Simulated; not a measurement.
# WHO+ (triplet): PBE, r2SCAN, PBE0, B3LYP, wB97M-V, B2PLYP, RPA-PBE over vertical gaps between states, def2-TZVPP

Aim: run WHO+ (triplet) with these functionals over vertical gaps between states, and hold them against the top wave-function level at the same points.

Computed with an electronic-structure code, Gaussian basis. Level: def2-TZVPP, all electrons in the functionals, frozen cores in the correlation of double hybrids and RPA.

The runs, in order: PBE, r2SCAN, PBE0, B3LYP, wB97M-V, B2PLYP, RPA-PBE, at charge 1, triplet; charge 1, singlet; charge 1, quintet.

5 further runs of the same task are left out: 1 for a known fault of the program, 4 set aside as unsound or not needed.

## Step 1: What is computed

The geometry is a PBE0/def2-TZVP stationary point (not a proven minimum). No spin-orbit coupling is included. Elements past krypton take def2 core potentials.

3 atoms, charge 1, spin multiplicity 3.

Atoms are counted from 1 here; the program's logs count them from 0.

Bond lengths: W1–O2 1.795 Å, O2–H3 0.974 Å. Angles: W1–O2–H3 128.0°.

No dispersion term is added; wB97M-V holds VV10 nonlocal correlation. B3LYP takes the VWN-RPA correlation.

The geometry shown and the zero of energy belong to the point charge 1, triplet. The yardstick, UCCSD(T), and other wave-function levels (R restricted, U unrestricted, valence and pair active spaces) come from earlier runs.

## Step 2: PBE, charge 1, triplet

in.yaml reads:

```yaml
crystal:
  periodic: [false, false, false]
  atoms:
    - {symbol: W, position_ang: [0.000000, -0.170624, 1.409222]}
    - {symbol: O, position_ang: [0.000000, -0.279768, -0.381991]}
    - {symbol: H, position_ang: [0.000000, 0.450392, -1.027231]}
basis:
  gaussian: {orbitals: def2-TZVPP}
total_charge: 1
magnetization: {spin_polarized: true, initial_magnetization: 2}
hamiltonian: {xc: {name: PBE}}
output: {orbitals: {seedname: orbitals}}
```

Started as:

```
$ dft run in.yaml --threads 2 --pin off --events-out ev --progress --plain --max-ram 23808MiB --backend cuda --devices 0, --max-vram 18GiB
```

Log:

```text
Functional definition: PBE
  name "PBE"
  cite "Perdew, Burke & Ernzerhof, Phys. Rev. Lett. 77, 3865 (1996) doi:10.1103/PhysRevLett.77.3865"
  parent pbe
  parameter kappa = 0.804
  parameter beta = 0.06672455060314922
  exchange = pbe_x(kappa = kappa, mu = beta*pi^2/3)
  correlation = pbe_c(beta = beta)
545 factors; their error is unknown
mean field evaluation 1: about -3849.2156 eV, gradient 8.7e1 eV
mean field evaluation 2: about -3583.2518 eV, gradient 1.8e2 eV
mean field evaluation 4: about -3868.0876 eV, gradient 4.7e1 eV
mean field evaluation 8: about -3877.8968 eV, gradient 1.9e0 eV
mean field evaluation 16: about -3878.2051 eV, gradient 1.3e-1 eV
mean field evaluation 32: about -3878.2004 eV, gradient 1.4e-4 eV
mean field evaluation 64: about -3877.7351 eV, gradient 2.1e-6 eV
mean field evaluation 96: about -3878.0855 eV, gradient 3.9e0 eV
mean field evaluation 128: about -3876.4729 eV, gradient 7.5e0 eV
mean field evaluation 160: about -3878.1879 eV, gradient 9.8e-1 eV
mean field evaluation 192: about -3877.9897 eV, gradient 1.0e0 eV
mean field evaluation 224: about -3876.0519 eV, gradient 9.1e0 eV
mean field evaluation 256: about -3877.7790 eV, gradient 1.6e0 eV
mean field -3878.23871640 eV, -142.5226440630 hartree, gradient 1.5e-6 eV, S^2 2.938651; 25 other end points of the search recorded, 0 dependent functions left out
reference -3878.23875216 eV, -142.5226453773 hartree; 12, 10 occupied and 89, 91 virtual orbitals, 545 factors
Total energy: -3878.23875216 eV, -142.5226453773 hartree
```

Wall time 18 s (1 × H100 (card shared with other runs) with 2 threads of AMD EPYC 7R13, shared host); peak host memory 0.79 GiB.

From the report: ⟨S²⟩ of the determinant 2.939 (pure triplet: 2.00). The determinant is far from a pure spin state, so its energy mixes those of several spin states (harmless only where they are near-degenerate, as at dissociation).

## Step 3: PBE, charge 1, singlet

in.yaml, as its differences from that of step 2:

```diff
@@ -9,3 +9,3 @@
 total_charge: 1
-magnetization: {spin_polarized: true, initial_magnetization: 2}
+magnetization: {spin_polarized: true, initial_magnetization: 0}
 hamiltonian: {xc: {name: PBE}}
```

Started as:

```
$ dft run in.yaml --threads 1 --pin off --events-out ev --progress --plain --max-ram 3968MiB --backend cpu
```

Log (excerpt; [...] marks lines left out):

```text
Functional definition: PBE
  name "PBE"
  cite "Perdew, Burke & Ernzerhof, Phys. Rev. Lett. 77, 3865 (1996) doi:10.1103/PhysRevLett.77.3865"
  parent pbe
[...]
545 factors; their error is unknown
[...]
mean field -3877.89737171 eV, -142.5100998770 hartree, gradient 9.8e-6 eV, S^2 1.876750; 14 other end points of the search recorded, 0 dependent functions left out
reference -3877.89740770 eV, -142.5101011995 hartree; 11, 11 occupied and 90, 90 virtual orbitals, 545 factors
Total energy: -3877.89740770 eV, -142.5101011995 hartree
```

Run time: 42 s. Hardware: 1 thread of AMD EPYC 7R13, shared host.

From the report: ⟨S²⟩ of the determinant 1.877 (pure singlet: 0.00). The determinant is far from a pure spin state, so its energy mixes those of several spin states (harmless only where they are near-degenerate, as at dissociation).

From charge 1, triplet: +7.9 kcal/mol.

## Step 4: PBE, charge 1, quintet

in.yaml, as its differences from that of step 3:

```diff
@@ -9,3 +9,3 @@
 total_charge: 1
-magnetization: {spin_polarized: true, initial_magnetization: 0}
+magnetization: {spin_polarized: true, initial_magnetization: 4}
 hamiltonian: {xc: {name: PBE}}
```

Started as:

```
$ dft run in.yaml --threads 2 --pin off --events-out ev --progress --plain --max-ram 23808MiB --backend cuda --devices 0, --max-vram 18GiB
```

Log:

```text
Functional definition: PBE
  name "PBE"
  cite "Perdew, Burke & Ernzerhof, Phys. Rev. Lett. 77, 3865 (1996) doi:10.1103/PhysRevLett.77.3865"
  parent pbe
  parameter kappa = 0.804
  parameter beta = 0.06672455060314922
  exchange = pbe_x(kappa = kappa, mu = beta*pi^2/3)
  correlation = pbe_c(beta = beta)
545 factors; their error is unknown
mean field evaluation 1: about -3853.9606 eV, gradient 8.5e1 eV
mean field evaluation 2: about -3617.1533 eV, gradient 1.8e2 eV
mean field evaluation 4: about -3875.2769 eV, gradient 2.8e1 eV
mean field evaluation 8: about -3878.9986 eV, gradient 2.5e-1 eV
mean field evaluation 16: about -3878.9925 eV, gradient 3.5e-5 eV
mean field evaluation 32: about -3878.4697 eV, gradient 5.8e-6 eV
mean field evaluation 64: about -3877.1513 eV, gradient 7.8e0 eV
mean field evaluation 96: about -3878.4546 eV, gradient 1.7e0 eV
mean field -3878.99254759 eV, -142.5503468484 hartree, gradient 1.1e-5 eV, S^2 6.018886; 7 other end points of the search recorded, 0 dependent functions left out
reference -3878.99258814 eV, -142.5503483387 hartree; 13, 9 occupied and 88, 92 virtual orbitals, 545 factors
Total energy: -3878.99258814 eV, -142.5503483387 hartree
```

Run time: 5.5 s. Hardware: 1 × H100 (card shared with other runs) with 2 threads of AMD EPYC 7R13, shared host; peak host memory 0.79 GiB.

From the report: ⟨S²⟩ of the determinant 6.019 (pure quintet: 6.00).

From charge 1, triplet: -17.4 kcal/mol.

## Step 5: r2SCAN, charge 1, triplet

in.yaml, as its differences from that of step 4:

```diff
@@ -9,4 +9,3 @@
 total_charge: 1
-magnetization: {spin_polarized: true, initial_magnetization: 4}
-hamiltonian: {xc: {name: PBE}}
-output: {orbitals: {seedname: orbitals}}
+magnetization: {spin_polarized: true, initial_magnetization: 2}
+hamiltonian: {xc: {name: r2SCAN}}
```

Same command.

Log (excerpt; [...] marks lines left out):

```text
Functional definition: r2SCAN
  name "r2SCAN"
  cite "Furness, Kaplan, Ning, Perdew & Sun, J. Phys. Chem. Lett. 11, 8208 (2020) doi:10.1021/acs.jpclett.0c02405"
  cite "Furness, Kaplan, Ning, Perdew & Sun, J. Phys. Chem. Lett. 11, 9248 (2020) doi:10.1021/acs.jpclett.0c03077"
  parent r2scan
[...]
545 factors; their error is unknown
[...]
mean field -3879.54293789 eV, -142.5705733188 hartree, gradient 1.4e-6 eV, S^2 2.966392; 24 other end points of the search recorded, 0 dependent functions left out
reference -3879.54295249 eV, -142.5705738554 hartree; 12, 10 occupied and 89, 91 virtual orbitals, 545 factors
Total energy: -3879.54295249 eV, -142.5705738554 hartree
```

Wall time 25 s (1 × H100 (card shared with other runs) with 2 threads of AMD EPYC 7R13, shared host); peak host memory 0.83 GiB.

From the report: ⟨S²⟩ of the determinant 2.966 (pure triplet: 2.00). The determinant is far from a pure spin state, so its energy mixes those of several spin states (harmless only where they are near-degenerate, as at dissociation).

## Step 6: r2SCAN, charge 1, singlet

in.yaml, as its differences from that of step 5:

```diff
@@ -9,3 +9,3 @@
 total_charge: 1
-magnetization: {spin_polarized: true, initial_magnetization: 2}
+magnetization: {spin_polarized: true, initial_magnetization: 0}
 hamiltonian: {xc: {name: r2SCAN}}
```

Started as:

```
$ dft run in.yaml --threads 1 --pin off --events-out ev --progress --plain --max-ram 3968MiB --backend cpu
```

Log (excerpt; [...] marks lines left out):

```text
Functional definition: r2SCAN
  name "r2SCAN"
  cite "Furness, Kaplan, Ning, Perdew & Sun, J. Phys. Chem. Lett. 11, 8208 (2020) doi:10.1021/acs.jpclett.0c02405"
  cite "Furness, Kaplan, Ning, Perdew & Sun, J. Phys. Chem. Lett. 11, 9248 (2020) doi:10.1021/acs.jpclett.0c03077"
  parent r2scan
[...]
545 factors; their error is unknown
[...]
mean field -3879.18079476 eV, -142.5572648044 hartree, gradient 1.0e-5 eV, S^2 1.924399; 21 other end points of the search recorded, 0 dependent functions left out
reference -3879.18080955 eV, -142.5572653477 hartree; 11, 11 occupied and 90, 90 virtual orbitals, 545 factors
Total energy: -3879.18080955 eV, -142.5572653477 hartree
```

Run time: 1.9 min. Hardware: 1 thread of AMD EPYC 7R13, shared host; peak memory 0.27 GiB.

From the report: ⟨S²⟩ of the determinant 1.924 (pure singlet: 0.00). The determinant is far from a pure spin state, so its energy mixes those of several spin states (harmless only where they are near-degenerate, as at dissociation).

From charge 1, triplet: +8.4 kcal/mol.

## Step 7: r2SCAN, charge 1, quintet

in.yaml, as its differences from that of step 6:

```diff
@@ -9,3 +9,4 @@
 total_charge: 1
-magnetization: {spin_polarized: true, initial_magnetization: 0}
+magnetization: {spin_polarized: true, initial_magnetization: 4}
 hamiltonian: {xc: {name: r2SCAN}}
+output: {forces: true}
```

Started as:

```
$ dft run in.yaml --threads 2 --pin off --events-out ev --progress --plain --max-ram 23808MiB --backend cuda --devices 0, --max-vram 18GiB
```

Log (excerpt; [...] marks lines left out):

```text
Functional definition: r2SCAN
  name "r2SCAN"
  cite "Furness, Kaplan, Ning, Perdew & Sun, J. Phys. Chem. Lett. 11, 8208 (2020) doi:10.1021/acs.jpclett.0c02405"
  cite "Furness, Kaplan, Ning, Perdew & Sun, J. Phys. Chem. Lett. 11, 9248 (2020) doi:10.1021/acs.jpclett.0c03077"
  parent r2scan
[...]
545 factors; their error is unknown
[...]
mean field -3880.33733342 eV, -142.5997668161 hartree, gradient 5.8e-6 eV, S^2 6.026784; 5 other end points of the search recorded, 0 dependent functions left out
[...]
reference -3880.33734787 eV, -142.5997673472 hartree; 13, 9 occupied and 88, 92 virtual orbitals, 545 factors
Total energy: -3880.33734787 eV, -142.5997673472 hartree
Atom 0 at     0.000000    -0.170624     1.409222 Å, force     0.000000     0.060547     0.571964 eV/Å
Atom 1 at     0.000000    -0.279768    -0.381991 Å, force    -0.000000    -0.135020    -0.569187 eV/Å
Atom 2 at     0.000000     0.450392    -1.027231 Å, force     0.000000     0.074473    -0.002777 eV/Å
Dipole moment:     0.000000     0.232188     0.105311 e Å
```

It took 9 s on 1 × H100 (card shared with other runs) with 2 threads of AMD EPYC 7R13, shared host; peak host memory 0.83 GiB.

From the report: ⟨S²⟩ of the determinant 6.027 (pure quintet: 6.00).

From charge 1, triplet: -18.3 kcal/mol.

## Step 8: PBE0, charge 1, triplet

in.yaml, as its differences from that of step 7:

```diff
@@ -9,4 +9,4 @@
 total_charge: 1
-magnetization: {spin_polarized: true, initial_magnetization: 4}
-hamiltonian: {xc: {name: r2SCAN}}
-output: {forces: true}
+magnetization: {spin_polarized: true, initial_magnetization: 2}
+hamiltonian: {xc: {name: PBE0}}
+output: {orbitals: {seedname: orbitals}}
```

Same command.

Log (excerpt; [...] marks lines left out):

```text
Functional definition: PBE0
  name "PBE0"
  cite "Adamo & Barone, J. Chem. Phys. 110, 6158 (1999) doi:10.1063/1.478522"
  cite "Perdew, Burke & Ernzerhof, Phys. Rev. Lett. 77, 3865 (1996) doi:10.1103/PhysRevLett.77.3865"
  parent pbe
[...]
610 factors; their error is unknown
[...]
mean field -3876.90137975 eV, -142.4734978476 hartree, gradient 1.8e-6 eV, S^2 2.962852; 16 other end points of the search recorded, 0 dependent functions left out
reference -3876.90140624 eV, -142.4734988211 hartree; 12, 10 occupied and 89, 91 virtual orbitals, 610 factors
Total energy: -3876.90140624 eV, -142.4734988211 hartree
```

Run time: 9.5 s. Hardware: 1 × H100 (card shared with other runs) with 2 threads of AMD EPYC 7R13, shared host; peak host memory 0.81 GiB.

From the report: ⟨S²⟩ of the determinant 2.963 (pure triplet: 2.00). The determinant is far from a pure spin state, so its energy mixes those of several spin states (harmless only where they are near-degenerate, as at dissociation).

## Step 9: PBE0, charge 1, singlet

in.yaml, as its differences from that of step 8:

```diff
@@ -9,3 +9,3 @@
 total_charge: 1
-magnetization: {spin_polarized: true, initial_magnetization: 2}
+magnetization: {spin_polarized: true, initial_magnetization: 0}
 hamiltonian: {xc: {name: PBE0}}
```

Started as:

```
$ dft run in.yaml --threads 1 --pin off --events-out ev --progress --plain --max-ram 3968MiB --backend cpu
```

Log (excerpt; [...] marks lines left out):

```text
Functional definition: PBE0
  name "PBE0"
  cite "Adamo & Barone, J. Chem. Phys. 110, 6158 (1999) doi:10.1063/1.478522"
  cite "Perdew, Burke & Ernzerhof, Phys. Rev. Lett. 77, 3865 (1996) doi:10.1103/PhysRevLett.77.3865"
  parent pbe
[...]
610 factors; their error is unknown
[...]
mean field -3876.53058828 eV, -142.4598715125 hartree, gradient 4.7e-6 eV, S^2 1.916734; 14 other end points of the search recorded, 0 dependent functions left out
reference -3876.53061496 eV, -142.4598724930 hartree; 11, 11 occupied and 90, 90 virtual orbitals, 610 factors
Total energy: -3876.53061496 eV, -142.4598724930 hartree
```

Wall time 40 s (1 thread of AMD EPYC 7R13, shared host); peak memory 0.27 GiB.

From the report: ⟨S²⟩ of the determinant 1.917 (pure singlet: 0.00). The determinant is far from a pure spin state, so its energy mixes those of several spin states (harmless only where they are near-degenerate, as at dissociation).

From charge 1, triplet: +8.6 kcal/mol.

## Step 10: PBE0, charge 1, quintet

in.yaml, as its differences from that of step 9:

```diff
@@ -9,4 +9,4 @@
 total_charge: 1
-magnetization: {spin_polarized: true, initial_magnetization: 0}
+magnetization: {spin_polarized: true, initial_magnetization: 4}
 hamiltonian: {xc: {name: PBE0}}
-output: {orbitals: {seedname: orbitals}}
+output: {forces: true, orbitals: {seedname: orbitals}}
```

Started as:

```
$ dft run in.yaml --threads 2 --pin off --events-out ev --progress --plain --max-ram 23808MiB --backend cuda --devices 0, --max-vram 18GiB
```

Log (excerpt; [...] marks lines left out):

```text
Functional definition: PBE0
  name "PBE0"
  cite "Adamo & Barone, J. Chem. Phys. 110, 6158 (1999) doi:10.1063/1.478522"
  cite "Perdew, Burke & Ernzerhof, Phys. Rev. Lett. 77, 3865 (1996) doi:10.1103/PhysRevLett.77.3865"
  parent pbe
[...]
610 factors; their error is unknown
[...]
mean field -3877.75466754 eV, -142.5048555956 hartree, gradient 5.5e-6 eV, S^2 6.021094; 4 other end points of the search recorded, 0 dependent functions left out
[...]
reference -3877.75469755 eV, -142.5048566983 hartree; 13, 9 occupied and 88, 92 virtual orbitals, 610 factors
Total energy: -3877.75469755 eV, -142.5048566983 hartree
Atom 0 at     0.000000    -0.170624     1.409222 Å, force     0.000000     0.029295     0.230676 eV/Å
Atom 1 at     0.000000    -0.279768    -0.381991 Å, force     0.000000     0.034350    -0.324304 eV/Å
Atom 2 at     0.000000     0.450392    -1.027231 Å, force    -0.000000    -0.063645     0.093628 eV/Å
Dipole moment:     0.000000     0.237376     0.148045 e Å
```

Run time: 3 s. Hardware: 1 × H100 (card shared with other runs) with 2 threads of AMD EPYC 7R13, shared host; peak host memory 0.81 GiB.

From the report: ⟨S²⟩ of the determinant 6.021 (pure quintet: 6.00).

From charge 1, triplet: -19.7 kcal/mol.

## Step 11: B3LYP, charge 1, triplet

in.yaml, as its differences from that of step 10:

```diff
@@ -9,4 +9,3 @@
 total_charge: 1
-magnetization: {spin_polarized: true, initial_magnetization: 4}
-hamiltonian: {xc: {name: PBE0}}
-output: {forces: true, orbitals: {seedname: orbitals}}
+magnetization: {spin_polarized: true, initial_magnetization: 2}
+hamiltonian: {xc: {name: B3LYP}}
```

Same command.

Log (excerpt; [...] marks lines left out):

```text
Functional definition: B3LYP
  name "B3LYP"
  cite "Stephens, Devlin, Chabalowski & Frisch, J. Phys. Chem. 98, 11623 (1994) doi:10.1021/j100096a001"
  cite "Becke, Phys. Rev. A 38, 3098 (1988) doi:10.1103/PhysRevA.38.3098"
  cite "Lee, Yang & Parr, Phys. Rev. B 37, 785 (1988) doi:10.1103/PhysRevB.37.785"
  cite "Vosko, Wilk & Nusair, Can. J. Phys. 58, 1200 (1980) doi:10.1139/p80-159"
[...]
590 factors; their error is unknown
[...]
mean field -3879.98338124 eV, -142.5867593134 hartree, gradient 9.1e-6 eV, S^2 2.929933; 8 other end points of the search recorded, 0 dependent functions left out
reference -3879.98356717 eV, -142.5867661461 hartree; 12, 10 occupied and 89, 91 virtual orbitals, 590 factors
Total energy: -3879.98356717 eV, -142.5867661461 hartree
```

It took 6.5 s on 1 × H100 (card shared with other runs) with 2 threads of AMD EPYC 7R13, shared host; peak host memory 0.81 GiB.

From the report: ⟨S²⟩ of the determinant 2.930 (pure triplet: 2.00). The determinant is far from a pure spin state, so its energy mixes those of several spin states (harmless only where they are near-degenerate, as at dissociation).

## Step 12: B3LYP, charge 1, singlet

in.yaml, as its differences from that of step 11:

```diff
@@ -9,3 +9,3 @@
 total_charge: 1
-magnetization: {spin_polarized: true, initial_magnetization: 2}
+magnetization: {spin_polarized: true, initial_magnetization: 0}
 hamiltonian: {xc: {name: B3LYP}}
```

Started as:

```
$ dft run in.yaml --threads 1 --pin off --events-out ev --progress --plain --max-ram 3968MiB --backend cpu
```

Log (excerpt; [...] marks lines left out):

```text
Functional definition: B3LYP
  name "B3LYP"
  cite "Stephens, Devlin, Chabalowski & Frisch, J. Phys. Chem. 98, 11623 (1994) doi:10.1021/j100096a001"
  cite "Becke, Phys. Rev. A 38, 3098 (1988) doi:10.1103/PhysRevA.38.3098"
  cite "Lee, Yang & Parr, Phys. Rev. B 37, 785 (1988) doi:10.1103/PhysRevB.37.785"
  cite "Vosko, Wilk & Nusair, Can. J. Phys. 58, 1200 (1980) doi:10.1139/p80-159"
[...]
590 factors; their error is unknown
[...]
mean field -3879.69523425 eV, -142.5761701066 hartree, gradient 4.6e-6 eV, S^2 1.857975; 16 other end points of the search recorded, 0 dependent functions left out
reference -3879.69542039 eV, -142.5761769472 hartree; 11, 11 occupied and 90, 90 virtual orbitals, 590 factors
Total energy: -3879.69542039 eV, -142.5761769472 hartree
```

It took 34 s on 1 thread of AMD EPYC 7R13, shared host; peak memory 0.26 GiB.

From the report: ⟨S²⟩ of the determinant 1.858 (pure singlet: 0.00). The determinant is far from a pure spin state, so its energy mixes those of several spin states (harmless only where they are near-degenerate, as at dissociation).

From charge 1, triplet: +6.6 kcal/mol.

## Step 13: B3LYP, charge 1, quintet

in.yaml, as its differences from that of step 12:

```diff
@@ -9,3 +9,3 @@
 total_charge: 1
-magnetization: {spin_polarized: true, initial_magnetization: 0}
+magnetization: {spin_polarized: true, initial_magnetization: 4}
 hamiltonian: {xc: {name: B3LYP}}
```

Started as:

```
$ dft run in.yaml --threads 2 --pin off --events-out ev --progress --plain --max-ram 23808MiB --backend cuda --devices 0, --max-vram 18GiB
```

Log (excerpt; [...] marks lines left out):

```text
Functional definition: B3LYP
  name "B3LYP"
  cite "Stephens, Devlin, Chabalowski & Frisch, J. Phys. Chem. 98, 11623 (1994) doi:10.1021/j100096a001"
  cite "Becke, Phys. Rev. A 38, 3098 (1988) doi:10.1103/PhysRevA.38.3098"
  cite "Lee, Yang & Parr, Phys. Rev. B 37, 785 (1988) doi:10.1103/PhysRevB.37.785"
  cite "Vosko, Wilk & Nusair, Can. J. Phys. 58, 1200 (1980) doi:10.1139/p80-159"
[...]
590 factors; their error is unknown
[...]
mean field -3880.62778234 eV, -142.6104406169 hartree, gradient 2.2e-5 eV, S^2 6.012257; 5 other end points of the search recorded, 0 dependent functions left out
reference -3880.62797030 eV, -142.6104475242 hartree; 13, 9 occupied and 88, 92 virtual orbitals, 590 factors
Total energy: -3880.62797030 eV, -142.6104475242 hartree
```

Wall time 1.7 s (1 × H100 (card shared with other runs) with 2 threads of AMD EPYC 7R13, shared host); peak host memory 0.81 GiB.

From the report: ⟨S²⟩ of the determinant 6.012 (pure quintet: 6.00).

From charge 1, triplet: -14.9 kcal/mol.

(Part 1 of 2 ends here.)
